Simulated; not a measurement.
# HfN: the γ surface of a lattice plane

A grid of calculations on HfN (P6_3/mmc, No. 194; 8 atoms in the cell), to see where the energy is lowest and how it rises around there.

Method: DFT PBEsol, scalar-relativistic, plane waves, PAW.

5 further runs of the same task are left out: 5 set aside as unsound or not needed.

## 1. The structure to begin with

Symmetry: P6_3/mmc, No. 194, hexagonal system. The conventional cell has a = 3.134 Å, b = 3.134 Å, c = 5.417 Å, α = 90.00°, β = 90.00°, γ = 120.00°. Hf (site symmetry -6m2) is surrounded by 6 N at 2.26 Å. N (site symmetry -3m) has 6 Hf at 2.26 Å as nearest neighbours.

As a file:

```
CELL_PARAMETERS angstrom
3.13391 0.00000 0.00000
-1.56695 2.71404 0.00000
0.00000 0.00000 5.41677
ATOMIC_POSITIONS crystal
Hf 0.66667 0.33333 0.75000
Hf 0.33333 0.66667 0.25000
N 0.00000 0.00000 0.00000
N 0.00000 0.00000 0.50000
```

Source of the structure: the Materials Project (structure only).

## 2. Quick check of gap, pressure and forces

Input file input.yaml:

```yaml
crystal:
  lattice:
    - [3.1339080219, 0.0, 0.0]
    - [-1.566954011, 2.7140439601, 0.0]
    - [0.0, 0.0, 5.41676772]
  atoms:
    - { symbol: Hf, position: [0.66666667, 0.33333333, 0.75] }
    - { symbol: Hf, position: [0.33333333, 0.66666667, 0.25] }
    - { symbol: "N", position: [0.0, 0.0, 0.0] }
    - { symbol: "N", position: [0.0, 0.0, 0.5] }
basis:
  ecutwfc: 280.0
kpoints:
  mp_grid: { grid: [6, 6, 4] }
hamiltonian:
  xc: pbesol
scf:
  occupations: { method: gaussian, width: 0.1 }
output:
  forces: true
  stress: true
  eigenvalues: true
```

Launch:

```sh
dft run input.yaml --threads 4 --pin off --max-ram 8192MiB --backend cpu --events-out ev --progress --plain --runs-dir out
```

The program printed, cut to the lines that bear on the results:

```text
[...]
SCF converged after 7 iterations
Free energy (F): -31958.920177 eV
[...]
E sigma→0 (E₀):  -31958.915268 eV
Entropy (-TS):   -0.009818 eV (-2.455 meV/atom)
Fermi energy:    23.115954 eV
[...]
--- Forces (eV/Å), atoms counted from 1 ---
  atom   1  Hf    -0.00000000    -0.00000000     0.00000000
  atom   2  Hf     0.00000000     0.00000000     0.00000000
  atom   3  N     -0.00000000     0.00000000    -0.00000000
  atom   4  N     -0.00000000     0.00000000     0.00000000
[...]
--- Stress (GPa, compression-positive) ---
       -2.697076      -0.000000       0.000000
        0.000000      -2.697076       0.000000
        0.000000       0.000000      -2.572279
  P = ⅓ Tr σ = -2.6555 GPa (-26.555 kbar)
--- Band table (eV; the first three rows and the last of 21) ---
[...]
```

Run time: 0.75 s. Hardware: 4 threads of Arm Neoverse V2, shared host; peak memory 0.31 GiB.

From the probe: pressure -2.7 GPa, largest force 0.00 eV/Å, gap on this mesh none (metal). The cutoff lies under the recommended one, so pressure and forces carry a basis error. By this gap the next run takes a mesh of 15×15×8.

## 3. The relaxation

input.yaml, as its differences from that of step 2:

```diff
@@ -13,3 +13,3 @@
 kpoints:
-  mp_grid: { grid: [6, 6, 4] }
+  mp_grid: { grid: [15, 15, 8] }
 hamiltonian:
@@ -22 +22,6 @@
   eigenvalues: true
+relax:
+  adjacent_minimum: "off"
+  f_tol: 0.005
+  max_steps: 80
+  cell: { stress_tol: 0.05 }
```

Launch:

```sh
dft run input.yaml --threads 4 --pin off --max-ram 8192MiB --backend cpu --events-out ev --progress --plain --runs-dir out
```

The program printed:

```text
Warning: basis.ecutwfc = 280 eV is below the records' recommended 420 eV, and the density's cutoff is lower with it unless basis.ecutrho_ratio is high enough to keep the records' density cutoff: compare with a run at a higher cutoff
Warning: RAYON_NUM_THREADS=4 ignored (pool sized by the plan → 4); use --threads N
Engine: dft, aarch64-unknown-linux-gnu
Pseudopotentials: kind: paw
Pseudopotential: Hf, paw, valence charge 26, recommended cutoff 420 eV (normal), Hf.paw
Pseudopotential: N, paw, valence charge 5, recommended cutoff 420 eV (normal), N.paw
Functional definition: PBEsol
  exchange = pbesol_x
  correlation = pbesol_c
Crystal: 4 atoms, lattice volume = 46.073 Å³
Basis set: ecut = 280 eV, 513 PW (Γ), exchange–correlation on 36×36×60 points (8 copies of the dense FFT grid, shifted against one another)
Bands: 38, of which v1, the nominal top of the filled ones, is band 31 counted from 1 (30 counted from 0)
Symmetry: 24 space group operations
Space group: P63/mmc (ITA 194), of the structure as read, at distance tolerance 3.6e-5 Å
k-points: 135 of 1800
Non-local potential: Hf, projectors of the file, l = 0: 3, l = 1: 2, l = 2: 2, l = 3: 3
Non-local potential: N, projectors of the file, l = 0: 2, l = 1: 2, l = 2: 1
PAW form: soft (Blöchl's): semilocal exchange-correlation on the pseudo side does not see the compensation charge
PAW frozen core: Hf, regenerated for the run's functional, and the local potential with it (the file was generated under x = pbe(κ = 0.804, μ = 0.2195149727645171), c = pbe(β = 0.06672455060314922))
PAW frozen core: N, regenerated for the run's functional, and the local potential with it (the file was generated under x = pbe(κ = 0.804, μ = 0.2195149727645171), c = pbe(β = 0.06672455060314922))
PAW one-centre angular grid: Hf, 590 points (default); XC on 64 Gauss nodes
PAW one-centre angular grid: N, 110 points (default); XC on 64 Gauss nodes
Initial density: superposition of atomic densities (neutral atoms: chi_scale 0, normalization atom), corrected by the library's trained network
Initial wavefunctions: pseudopotential atomic-orbital guess
Functional: x = pbesol(κ = 0.804, μ = 0.12345679012345678), c = pbesol(β = 0.046)
SCF iter   1: F=—  HF=-31959.081939 eV  |F-HF|=—  |Δ(HF+E_count)|=         —  Δρ=2.12e-2  dr2=1.16e-1  ethr=1.77e-3  ⟨swp⟩=4.2  Hψ=15673  notcnv=0
preconditioner: auto → Kerker (q_TF=auto, 2.867 Å⁻¹)  [metal: Δε(μ)=0.036 eV  Ē_g=18.351 eV  σ=0.100 eV  W_gap=0.20  n_scr=22 (ndim 8)  ℏωp=41.7 eV  f_vac=0.000  D(μ)=0.77/eV (n_scr^D=2)]
SCF iter   2: F=—  HF=-31958.950618 eV  |F-HF|=—  |Δ(HF+E_count)|=   1.31e-1  Δρ=9.21e-3  dr2=1.86e-2  ethr=1.87e-4  ⟨swp⟩=2.0  Hψ=11105  notcnv=0  defer=235
SCF iter   3: F=—  HF=-31958.946340 eV  |F-HF|=—  |Δ(HF+E_count)|=   4.28e-3  Δρ=3.98e-3  dr2=4.24e-3  ethr=3.00e-5  ⟨swp⟩=2.0  Hψ=8073  notcnv=0  defer=235
SCF iter   4: F=—  HF=-31958.944846 eV  |F-HF|=—  |Δ(HF+E_count)|=   1.49e-3  Δρ=1.02e-3  dr2=5.18e-4  ethr=6.84e-6  ⟨swp⟩=2.9  Hψ=8927  notcnv=0  defer=235
SCF iter   5: F=—  HF=-31958.944667 eV  |F-HF|=—  |Δ(HF+E_count)|=   1.79e-4  Δρ=3.22e-4  dr2=5.18e-5  ethr=8.35e-7  ⟨swp⟩=2.0  Hψ=9081  notcnv=0  defer=235
SCF iter   6: F=—  HF=-31958.944713 eV  |F-HF|=—  |Δ(HF+E_count)|=   4.61e-5  Δρ=8.82e-5  dr2=4.10e-6  ethr=8.35e-8  ⟨swp⟩=2.0  Hψ=9084  notcnv=0  defer=235
SCF iter   7: F=—  HF=-31958.944712 eV  |F-HF|=—  |Δ(HF+E_count)|=   1.30e-6  Δρ=2.58e-5  dr2=2.29e-7  ethr=6.62e-9  ⟨swp⟩=2.0  Hψ=9081  notcnv=0  defer=235
SCF iter   8: F=-31958.944712 eV  HF=-31958.944712 eV  |F-HF|=1.24e-9  |Δ(HF+E_count)|=   4.93e-8  Δρ=3.11e-6  dr2=2.89e-9  ethr=1.61e-10  ⟨swp⟩=7.9  Hψ=17219  notcnv=0
SCF 1 converged in 8 iterations: F = -31958.944712 eV  dr2 = 2.89e-9
relax step   1: F+E_penalty+E_count = -31958.94471205 eV  Δ(F+E_penalty+E_count) = +0.000e0 eV  max|allowed force component| = 9.483e-17 eV/Å  Δτ_max = 0.0000 Å  P = -2.739 GPa  Ω = 46.073 Å³  (8 SCF iters, dr2 threshold 1.00e-7 eV, accepted)
Crystal: 4 atoms, lattice volume = 45.414 Å³
Initial density: handed on by an earlier stage of this run
Initial wavefunctions: those handed on with the density
iter 1 solved again at ethr=4.12e-6 eV; its pass at ethr=3.10e-3 eV (dr2=2.55e-3 eV) is discarded
SCF iter   1: F=—  HF=-31959.073823 eV  |F-HF|=—  |Δ(HF+E_count)|=         —  Δρ=2.58e-3  dr2=2.58e-3  ethr=4.12e-6  ⟨swp⟩=1.5  Hψ=22757  notcnv=0
preconditioner: auto → Kerker (q_TF=auto, 2.874 Å⁻¹)  [metal: Δε(μ)=0.010 eV  Ē_g=18.819 eV  σ=0.100 eV  W_gap=0.06  n_scr=22 (ndim 8)  ℏωp=42.0 eV  f_vac=0.000  D(μ)=0.74/eV (n_scr^D=2)]
SCF iter   2: F=—  HF=-31959.072383 eV  |F-HF|=—  |Δ(HF+E_count)|=   1.44e-3  Δρ=9.26e-4  dr2=2.80e-4  ethr=4.12e-6  ⟨swp⟩=2.0  Hψ=8200  notcnv=0
SCF iter   3: F=—  HF=-31959.072308 eV  |F-HF|=—  |Δ(HF+E_count)|=   7.52e-5  Δρ=4.01e-4  dr2=4.35e-5  ethr=4.52e-7  ⟨swp⟩=2.0  Hψ=8221  notcnv=0
SCF iter   4: F=—  HF=-31959.072295 eV  |F-HF|=—  |Δ(HF+E_count)|=   1.25e-5  Δρ=7.04e-5  dr2=2.88e-6  ethr=7.01e-8  ⟨swp⟩=2.1  Hψ=9297  notcnv=0
SCF iter   5: F=—  HF=-31959.072294 eV  |F-HF|=—  |Δ(HF+E_count)|=   7.36e-7  Δρ=4.12e-5  dr2=6.17e-7  ethr=6.45e-10  ⟨swp⟩=5.0  Hψ=19304  notcnv=0
SCF iter   6: F=-31959.072294 eV  HF=-31959.072294 eV  |F-HF|=6.08e-9  |Δ(HF+E_count)|=   2.02e-7  Δρ=1.03e-5  dr2=2.74e-8  ethr=6.45e-10  ⟨swp⟩=3.5  Hψ=14234  notcnv=0
SCF 2 converged in 6 iterations: F = -31959.072294 eV  dr2 = 2.74e-8
relax step   2: F+E_penalty+E_count = -31959.07229415 eV  Δ(F+E_penalty+E_count) = -1.276e-1 eV  max|allowed force component| = 1.087e-16 eV/Å  Δτ_max = 0.0000 Å  P = +3.808 GPa  Ω = 45.414 Å³  energy of the carried Pulay correction = +1.333e-1 eV  (6 SCF iters, dr2 threshold 4.00e-7 eV, rejected (line search))
Crystal: 4 atoms, lattice volume = 45.773 Å³
iter 1 solved again at ethr=1.60e-6 eV; its pass at ethr=3.10e-3 eV (dr2=9.93e-4 eV) is discarded
SCF iter   1: F=—  HF=-31959.008389 eV  |F-HF|=—  |Δ(HF+E_count)|=         —  Δρ=1.56e-3  dr2=9.14e-4  ethr=1.60e-6  ⟨swp⟩=2.0  Hψ=22401  notcnv=0
preconditioner: auto → Kerker (q_TF=auto, 2.870 Å⁻¹)  [metal: Δε(μ)=0.021 eV  Ē_g=18.759 eV  σ=0.100 eV  W_gap=0.12  n_scr=22 (ndim 8)  ℏωp=41.8 eV  f_vac=0.000  D(μ)=0.75/eV (n_scr^D=2)]
SCF iter   2: F=—  HF=-31959.007942 eV  |F-HF|=—  |Δ(HF+E_count)|=   4.47e-4  Δρ=6.19e-4  dr2=1.22e-4  ethr=1.47e-6  ⟨swp⟩=2.0  Hψ=8189  notcnv=0
SCF iter   3: F=—  HF=-31959.007904 eV  |F-HF|=—  |Δ(HF+E_count)|=   3.74e-5  Δρ=2.61e-4  dr2=2.17e-5  ethr=1.96e-7  ⟨swp⟩=2.3  Hψ=8363  notcnv=0
SCF iter   4: F=—  HF=-31959.007927 eV  |F-HF|=—  |Δ(HF+E_count)|=   2.32e-5  Δρ=4.54e-5  dr2=1.10e-6  ethr=3.50e-8  ⟨swp⟩=2.0  Hψ=9285  notcnv=0
SCF iter   5: F=—  HF=-31959.007924 eV  |F-HF|=—  |Δ(HF+E_count)|=   3.21e-6  Δρ=2.58e-5  dr2=2.39e-7  ethr=1.77e-9  ⟨swp⟩=2.1  Hψ=8326  notcnv=0
SCF iter   6: F=—  HF=-31959.007924 eV  |F-HF|=—  |Δ(HF+E_count)|=   7.65e-8  Δρ=4.30e-6  dr2=7.08e-9  ethr=3.85e-10  ⟨swp⟩=2.0  Hψ=8874  notcnv=0
SCF iter   7: F=—  HF=-31959.007924 eV  |F-HF|=—  |Δ(HF+E_count)|=   1.24e-9  Δρ=1.75e-6  dr2=8.37e-10  ethr=1.14e-11  ⟨swp⟩=2.0  Hψ=9267  notcnv=0
SCF iter   8: F=-31959.007924 eV  HF=-31959.007924 eV  |F-HF|=0.00e0  |Δ(HF+E_count)|=  9.82e-11  Δρ=3.30e-7  dr2=3.88e-11  ethr=1.00e-12  ⟨swp⟩=2.6  Hψ=19184  notcnv=0
SCF 3 converged in 8 iterations: F = -31959.007924 eV  dr2 = 3.88e-11
relax step   3: F+E_penalty+E_count = -31959.00792404 eV  Δ(F+E_penalty+E_count) = -6.321e-2 eV  max|allowed force component| = 8.789e-17 eV/Å  Δτ_max = 0.0000 Å  P = +0.205 GPa  Ω = 45.773 Å³  energy of the carried Pulay correction = +6.046e-2 eV  (8 SCF iters, accepted)
[... from here on, the SCF cycles and remarks between the steps are left out ...]
relax step   4: F+E_penalty+E_count = -31959.00251564 eV  Δ(F+E_penalty+E_count) = +5.408e-3 eV  max|allowed force component| = 3.701e-17 eV/Å  Δτ_max = 0.0000 Å  P = -0.058 GPa  Ω = 45.800 Å³  energy of the carried Pulay correction = +5.502e-2 eV  (3 SCF iters, dr2 threshold 3.18e-7 eV, accepted)
relax step   5: F+E_penalty+E_count = -31959.00372769 eV  Δ(F+E_penalty+E_count) = -1.212e-3 eV  max|allowed force component| = 4.857e-17 eV/Å  Δτ_max = 0.0000 Å  P = -0.001 GPa  Ω = 45.794 Å³  energy of the carried Pulay correction = +5.622e-2 eV  (2 SCF iters, dr2 threshold 6.09e-8 eV, accepted)
relax step   6: F+E_penalty+E_count = -31958.94370835 eV  Δ(F+E_penalty+E_count) = +6.002e-2 eV  max|allowed force component| = 7.170e-17 eV/Å  Δτ_max = 0.0000 Å  P = -1.103 GPa  Ω = 45.794 Å³  stress off target by 1.39e0 GPa  SCF on the basis re-selected at this cell (its energy is not comparable with the rows above)  (8 SCF iters)
relax step   7: F+E_penalty+E_count = -31958.96687471 eV  Δ(F+E_penalty+E_count) = -2.317e-2 eV  max|allowed force component| = 1.156e-16 eV/Å  Δτ_max = 0.0000 Å  P = -0.203 GPa  Ω = 45.682 Å³  energy of the carried Pulay correction = +2.268e-2 eV  (4 SCF iters, dr2 threshold 4.00e-7 eV, accepted)
relax step   8: F+E_penalty+E_count = -31958.97200503 eV  Δ(F+E_penalty+E_count) = -5.130e-3 eV  max|allowed force component| = 1.180e-16 eV/Å  Δτ_max = 0.0000 Å  P = +0.000 GPa  Ω = 45.657 Å³  energy of the carried Pulay correction = +2.779e-2 eV  (3 SCF iters, dr2 threshold 1.06e-7 eV, accepted)
relax step   9: F+E_penalty+E_count = -31958.94519746 eV  Δ(F+E_penalty+E_count) = +2.681e-2 eV  max|allowed force component| = 5.551e-17 eV/Å  Δτ_max = 0.0000 Å  P = -0.293 GPa  Ω = 45.657 Å³  stress off target by 4.12e-1 GPa  SCF on the basis re-selected at this cell (its energy is not comparable with the rows above)  (7 SCF iters)
relax step  10: F+E_penalty+E_count = -31958.95259816 eV  Δ(F+E_penalty+E_count) = -7.401e-3 eV  max|allowed force component| = 9.252e-17 eV/Å  Δτ_max = 0.0000 Å  P = -0.017 GPa  Ω = 45.620 Å³  energy of the carried Pulay correction = +7.361e-3 eV  (3 SCF iters, dr2 threshold 4.00e-7 eV, accepted)
relax step  11: F+E_penalty+E_count = -31958.94568723 eV  Δ(F+E_penalty+E_count) = +6.911e-3 eV  max|allowed force component| = 7.401e-17 eV/Å  Δτ_max = 0.0000 Å  P = -0.075 GPa  Ω = 45.620 Å³  stress off target by 1.15e-1 GPa  SCF on the basis re-selected at this cell (its energy is not comparable with the rows above)  (7 SCF iters)
relax step  12: F+E_penalty+E_count = -31958.94768523 eV  Δ(F+E_penalty+E_count) = -1.998e-3 eV  max|allowed force component| = 2.776e-17 eV/Å  Δτ_max = 0.0000 Å  P = +0.000 GPa  Ω = 45.610 Å³  energy of the carried Pulay correction = +1.995e-3 eV  (3 SCF iters, dr2 threshold 3.32e-8 eV, accepted)
iter 1 solved again at ethr=1.46e-8 eV; its pass at ethr=3.10e-3 eV (dr2=9.07e-6 eV) is discarded
SCF iter   1: F=—  HF=-31958.945826 eV  |F-HF|=—  |Δ(HF+E_count)|=         —  Δρ=1.86e-5  dr2=5.79e-8  ethr=1.46e-8  ⟨swp⟩=3.1  Hψ=29393  notcnv=0
preconditioner: auto → Kerker (q_TF=auto, 2.872 Å⁻¹)  [metal: Δε(μ)=0.021 eV  Ē_g=18.810 eV  σ=0.100 eV  W_gap=0.12  n_scr=22 (ndim 8)  ℏωp=41.9 eV  f_vac=0.000  D(μ)=0.75/eV (n_scr^D=2)]
SCF iter   2: F=—  HF=-31958.945847 eV  |F-HF|=—  |Δ(HF+E_count)|=   2.09e-5  Δρ=7.67e-6  dr2=1.42e-8  ethr=9.33e-11  ⟨swp⟩=2.0  Hψ=9317  notcnv=0
SCF iter   3: F=—  HF=-31958.945847 eV  |F-HF|=—  |Δ(HF+E_count)|=   3.64e-9  Δρ=3.82e-6  dr2=5.45e-9  ethr=2.29e-11  ⟨swp⟩=2.0  Hψ=9286  notcnv=0
SCF iter   4: F=—  HF=-31958.945847 eV  |F-HF|=—  |Δ(HF+E_count)|=   2.01e-9  Δρ=1.11e-6  dr2=6.16e-10  ethr=8.79e-12  ⟨swp⟩=2.5  Hψ=7460  notcnv=0
SCF iter   5: F=—  HF=-31958.945847 eV  |F-HF|=—  |Δ(HF+E_count)|=  1.86e-10  Δρ=3.64e-7  dr2=5.01e-11  ethr=1.00e-12  ⟨swp⟩=2.0  Hψ=9317  notcnv=0
SCF iter   6: F=-31958.945847 eV  HF=-31958.945847 eV  |F-HF|=3.64e-12  |Δ(HF+E_count)|=  2.18e-11  Δρ=9.39e-8  dr2=4.49e-12  ethr=1.00e-12  ⟨swp⟩=3.1  Hψ=14060  notcnv=0
SCF 13 converged in 6 iterations: F = -31958.945847 eV  dr2 = 4.49e-12
relax step  13: F+E_penalty+E_count = -31958.94584669 eV  Δ(F+E_penalty+E_count) = +1.839e-3 eV  max|allowed force component| = 1.110e-16 eV/Å  Δτ_max = 0.0000 Å  P = -0.016 GPa  Ω = 45.610 Å³  stress off target by 1.91e-2 GPa  SCF on the basis re-selected at this cell (its energy is not comparable with the rows above)  (6 SCF iters)
basis re-selected at this cell: Δ(F+E_penalty+E_count) = +1.839e-3 eV, ΔP = -0.016 GPa vs the last step (what re-selecting the basis moved, of the pressure what is left beyond the Pulay correction that the steps carried, after the strain that the cell walked since its last selection, with what the two solves' SCF thresholds leave and, on support functions, any second-order correction that the steps lacked; it is no measure of the basis error at this ecutwfc). This SCF's stress stands 1.91e-2 GPa from its target on what of the cell is left free (relax.cell.stress_tol is 5.00e-2 GPa) and its largest allowed force component is 1.11e-16 eV/Å (relax.f_tol is 5.00e-3 eV/Å): within both
SCF converged after 6 iterations
Free energy (F): -31958.945847 eV
Harris-Foulkes:  -31958.945847 eV  (|F-HF|=3.64e-12)
Internal energy: -31958.942115 eV  (E = F + TS)
E sigma→0 (E₀):  -31958.943981 eV
Entropy (-TS):   -0.003732 eV (-0.933 meV/atom)
Fermi energy:    23.480058 eV
--- Per-component energies (eV) ---
  E_band       = 343.734281
  E_kinetic    = 1120.571292
  E_local      = -9399.568725  (includes V_loc(G=0)·N_el)
  E_nonlocal   = -2360.070131
  E_hartree    = 4468.417163
  E_xc         = -719.851771
  E_vxc        = -691.307385  (∫ρ·V_xc dr)
  E_paw        = -13887.832681  (= ΣΔE_a)
  E_vpaw       = 2737.272665  (= ΣTr[D̂ρ^β])
  E_aug_tail   = 0.002289  (compensation charges beyond the density's cutoff)
  E_ewald      = -11183.167933
  E_core_change = 2.558381  (= ΣΔE_core)
  E_smearing   = -0.003732  (= −TS)
  E_closure    = -0.000000  (closes the sum)
  Σ components = -31958.945847   (vs F -31958.945847, Δ=0.00e0)
--- Forces (eV/Å), atoms counted from 1 ---
  atom   1  Hf    -0.00000000    -0.00000000     0.00000000
  atom   2  Hf     0.00000000     0.00000000     0.00000000
  atom   3  N     -0.00000000    -0.00000000     0.00000000
  atom   4  N     -0.00000000    -0.00000000     0.00000000
  max |Σ_I F_I| component: 3.16e-30 eV/Å
--- Stress (GPa, compression-positive) ---
       -0.014088       0.000000       0.000000
        0.000000      -0.014088       0.000000
        0.000000       0.000000      -0.019099
  P = ⅓ Tr σ = -0.0158 GPa (-0.158 kbar)
--- Band table (eV; the first three rows and the last of 135) ---
  k-point 0: bands = ["-38.9421", "-38.8912", "-8.2595", "-7.3605", "-7.2625", "-7.2625", "-7.2024", "-7.2024", "6.2468", "9.1394", "10.4501", "10.4595", "10.4644", "10.4644", "10.5206", "10.5206", "10.5277", "10.5299", "10.5299", "10.5313", "10.5313", "10.5839", "10.5993", "10.6806", "14.8045", "18.7187", "18.7187", "19.9248", "19.9248", "21.8215", "22.8691", "24.1872", "24.1872", "24.6073", "25.2937", "25.2937", "25.6060", "29.2039"]
  k-point 1: bands = ["-38.9402", "-38.8931", "-8.2276", "-7.3964", "-7.2599", "-7.2599", "-7.2047", "-7.2047", "6.3381", "8.9930", "10.4597", "10.4647", "10.4648", "10.4648", "10.5189", "10.5189", "10.5245", "10.5245", "10.5285", "10.5420", "10.5420", "10.5840", "10.5993", "10.6606", "15.0407", "18.7365", "18.7365", "19.8274", "19.8274", "21.0605", "23.4524", "24.3931", "24.3931", "24.8214", "25.4400", "25.4400", "25.6421", "29.0136"]
  k-point 2: bands = ["-38.9347", "-38.8986", "-8.1352", "-7.5010", "-7.2522", "-7.2522", "-7.2106", "-7.2106", "6.6023", "8.6029", "10.4662", "10.4762", "10.4762", "10.4773", "10.5153", "10.5153", "10.5313", "10.5378", "10.5378", "10.5503", "10.5503", "10.5856", "10.6001", "10.6120", "15.6605", "18.7981", "18.7981", "19.5990", "19.5990", "19.8984", "24.1583", "24.9448", "24.9448", "25.3691", "25.7018", "25.8573", "25.8573", "28.5035"]
  k-point 134: bands = ["-38.8575", "-38.8575", "-7.9133", "-7.9133", "-7.8709", "-7.8709", "-7.4447", "-7.4447", "8.3109", "8.3109", "10.5074", "10.5074", "10.5109", "10.5109", "10.5210", "10.5210", "10.5320", "10.5320", "10.5323", "10.5323", "10.5667", "10.5667", "10.6401", "10.6401", "16.2237", "16.2237", "18.5061", "18.5061", "19.1266", "19.1266", "24.0346", "24.0346", "26.5296", "26.5296", "29.4760", "29.4760", "29.6737", "29.6737"]
--- Relaxed structure (9 steps of the walk, 8 accepted, 4 SCFs on fresh bases) ---
  F+E_penalty+E_count = -31958.94584669 eV   max|allowed force component| = 1.110e-16 eV/Å   (the final SCF, on the basis selected at the relaxed cell)
  cell:  # Å, volume = 45.6105 Å³
    - [3.1273463817610074, 2.8807016521043467e-11, 0.0]
    - [-1.5636731909054515, 2.7083614130239764, 0.0]
    - [0.0, 0.0, 5.384955635252461]
  atoms:
    - { symbol: Hf, position: [0.6666666666666665, 0.3333333333333332, 0.75] }
    - { symbol: Hf, position: [0.33333333333333326, 0.6666666666666666, 0.24999999999999997] }
    - { symbol: N, position: [-2.478817374406543e-35, 6.797025011737461e-36, -1.8084191095519956e-40] }
    - { symbol: N, position: [-2.4413221644396855e-35, 7.466910229516788e-36, 0.49999999999999994] }
```

It took 19 s on 4 threads of Arm Neoverse V2, shared host; peak memory 0.43 GiB.

Step by step:

| step | E - E(step 1) (eV/cell) | largest force component (eV/Å) | pressure (GPa) | volume (Å³) |
| --- | --- | --- | --- | --- |
| 1 | 0.0000 | 0.0000 | -2.74 | 46.07 |
| 2 | -0.1276 | 0.0000 | 3.81 | 45.41 |
| 3 | -0.0632 | 0.0000 | 0.20 | 45.77 |
| 4 | -0.0578 | 0.0000 | -0.06 | 45.80 |
| 5 | -0.0590 | 0.0000 | 0.00 | 45.79 |
| 6 | 0.0010 | 0.0000 | -1.10 | 45.79 |
| 7 | -0.0222 | 0.0000 | -0.20 | 45.68 |
| 8 | -0.0273 | 0.0000 | 0.00 | 45.66 |
| 9 | -0.0005 | 0.0000 | -0.29 | 45.66 |
| 10 | -0.0079 | 0.0000 | -0.02 | 45.62 |
| 11 | -0.0010 | 0.0000 | -0.07 | 45.62 |
| 12 | -0.0030 | 0.0000 | 0.00 | 45.61 |
| 13 | -0.0011 | 0.0000 | -0.02 | 45.61 |

Step 1 is the start. Steps 6, 9, 11, 13 each repeat the geometry before them on a plane-wave basis chosen anew, so the energy can jump there without any move. Step 2 was tried and not accepted. The walk judges its steps with a correction for the finite basis (Pulay term) that this column leaves out, so accepted steps can climb here and lower ones be refused. The cutoff lies under the recommended one, as the log warns, so the cell and pressures carry a basis error.

|  | before | after | change |
| --- | --- | --- | --- |
| a (Å) | 3.134 | 3.127 | -0.2 % |
| b (Å) | 3.134 | 3.127 | -0.2 % |
| c (Å) | 5.417 | 5.385 | -0.6 % |
| volume (Å³/atom) | 11.52 | 11.40 | -1.0 % |
| shortest distance (Å) | 2.260 | 2.252 | -0.3 % |
| space group (0.01 Å) | P6_3/mmc | P6_3/mmc | same |

Forces and stress were held to the start's 24 operations: a distortion of lower symmetry was not tested.

(Part 1 of 3 ends here.)
